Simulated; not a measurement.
# Ionisation of S: one atom, several choices of exchange strength α

Aim: the ionisation energy of S ([Ne] 3s2 3p4) to S⁺ ([Ne] 3s2 3p3) for each choice of exchange strength α, and which comes nearest the tabulated value.

Program: a radial shooting solver on a logarithmic mesh, Libxc functionals. Level of theory: scalar-relativistic Kohn-Sham, spin-polarised, spherical densities, finite nucleus; open shells are filled with parallel spins first. These are calculated values, not measurements, unless marked.

### Step 1. The system

```
element       : sulfur (Z = 16)
charge        : 0
electrons     : 16
configuration : [Ne] 3s2 3p4
ion           : S⁺, [Ne] 3s2 3p3
choices       : α = 0.555; α = 0.667; α = 0.673; α = 0.723; α = 0.778; α = 0.782; α = 0.97; α = 0.997
```

Outer shells as boxes (Hund's rule):

S
```
[Ne] core
3s [↑↓]
3p [↑↓][↑ ][↑ ]
```

S⁺
```
[Ne] core
3s [↑↓]
3p [↑ ][↑ ][↑ ]
```

### Step 2. α = 0.555: S

Settings of this run:

```text
Z 16
configuration [Ne] 3s2 3p4
relativity scalar-relativistic
functional xalpha 0.555
spin polarised
nucleus finite rms 3.2611 fm
c 137.035999084
```

### Step 3. α = 0.555: S⁺

Settings, as their differences from step 2:

```diff
@@ -1,3 +1,3 @@
 Z 16
-configuration [Ne] 3s2 3p4
+configuration [Ne] 3s2 3p3
 relativity scalar-relativistic
```

### Step 4. α = 0.667: S

Settings of this run:

```text
Z 16
configuration [Ne] 3s2 3p4
relativity scalar-relativistic
functional xalpha 0.667
spin polarised
nucleus finite rms 3.2611 fm
c 137.035999084
```

### Step 5. α = 0.667: S⁺

Settings, as their differences from step 4:

```diff
@@ -1,3 +1,3 @@
 Z 16
-configuration [Ne] 3s2 3p4
+configuration [Ne] 3s2 3p3
 relativity scalar-relativistic
```

### Step 6. α = 0.673: S

Settings of this run:

```text
Z 16
configuration [Ne] 3s2 3p4
relativity scalar-relativistic
functional xalpha 0.673
spin polarised
nucleus finite rms 3.2611 fm
c 137.035999084
```

### Step 7. α = 0.673: S⁺

Settings, as their differences from step 6:

```diff
@@ -1,3 +1,3 @@
 Z 16
-configuration [Ne] 3s2 3p4
+configuration [Ne] 3s2 3p3
 relativity scalar-relativistic
```

### Step 8. α = 0.723: S

Settings of this run:

```text
Z 16
configuration [Ne] 3s2 3p4
relativity scalar-relativistic
functional xalpha 0.723
spin polarised
nucleus finite rms 3.2611 fm
c 137.035999084
```

### Step 9. α = 0.723: S⁺

Settings, as their differences from step 8:

```diff
@@ -1,3 +1,3 @@
 Z 16
-configuration [Ne] 3s2 3p4
+configuration [Ne] 3s2 3p3
 relativity scalar-relativistic
```

### Step 10. α = 0.778: S

Settings of this run:

```text
Z 16
configuration [Ne] 3s2 3p4
relativity scalar-relativistic
functional xalpha 0.778
spin polarised
nucleus finite rms 3.2611 fm
c 137.035999084
```

### Step 11. α = 0.778: S⁺

Settings, as their differences from step 10:

```diff
@@ -1,3 +1,3 @@
 Z 16
-configuration [Ne] 3s2 3p4
+configuration [Ne] 3s2 3p3
 relativity scalar-relativistic
```

### Step 12. α = 0.782: S

Settings of this run:

```text
Z 16
configuration [Ne] 3s2 3p4
relativity scalar-relativistic
functional xalpha 0.782
spin polarised
nucleus finite rms 3.2611 fm
c 137.035999084
```

### Step 13. α = 0.782: S⁺

Settings, as their differences from step 12:

```diff
@@ -1,3 +1,3 @@
 Z 16
-configuration [Ne] 3s2 3p4
+configuration [Ne] 3s2 3p3
 relativity scalar-relativistic
```

### Step 14. α = 0.97: S

Settings of this run:

```text
Z 16
configuration [Ne] 3s2 3p4
relativity scalar-relativistic
functional xalpha 0.97
spin polarised
nucleus finite rms 3.2611 fm
c 137.035999084
```

### Step 15. α = 0.97: S⁺

Settings, as their differences from step 14:

```diff
@@ -1,3 +1,3 @@
 Z 16
-configuration [Ne] 3s2 3p4
+configuration [Ne] 3s2 3p3
 relativity scalar-relativistic
```

### Step 16. α = 0.997: S

Settings of this run:

```text
Z 16
configuration [Ne] 3s2 3p4
relativity scalar-relativistic
functional xalpha 0.997
spin polarised
nucleus finite rms 3.2611 fm
c 137.035999084
```

### Step 17. α = 0.997: S⁺

Settings, as their differences from step 16:

```diff
@@ -1,3 +1,3 @@
 Z 16
-configuration [Ne] 3s2 3p4
+configuration [Ne] 3s2 3p3
 relativity scalar-relativistic
```

**Question.** What will these runs give? Wanted: for each run, exchange strength α; E(S); Δ-SCF; −ε(HOMO); <r> HOMO; error.

As calculated:

```csv
exchange strength α,E(S) (hartree),Δ-SCF (eV),−ε(HOMO) (eV),<r> HOMO (bohr),error (eV)
α = 0.555,-392.80362,7.950,3.933,2.245,-2.41
α = 0.667,-396.65067,8.812,4.732,2.172,-1.55
α = 0.673,-396.85768,8.860,4.776,2.168,-1.50
α = 0.723,-398.58639,9.263,5.156,2.138,-1.10
α = 0.778,-400.49546,9.719,5.589,2.106,-0.64
α = 0.782,-400.63461,9.752,5.621,2.103,-0.61
α = 0.97,-407.22108,11.406,7.217,2.003,+1.05
α = 0.997,-408.17449,11.655,7.461,1.990,+1.29
```

In words: The NIST Atomic Spectra Database lists 10.360 eV (measured). Nearest is α = 0.782 (-0.61 eV off), farthest α = 0.555 (-2.41 eV). The ionisation energies span 3.70 eV, the total energies of S 418 eV: most of the change in the total cancels in the difference. α = 2/3 is LDA exchange; there is no correlation term. The tabulated value is met near α = 0.85. Open shells are spherical and high-spin; term and fine-structure splittings are not resolved.

**Sources of the measured values.**

NIST Atomic Spectra Database reports: ionisation energy of S 10.36 eV.

Run times: 16 timed runs behind this needed 0.12 to 0.14 s of wall time each (median 0.13 s), on one thread (processor not recorded).
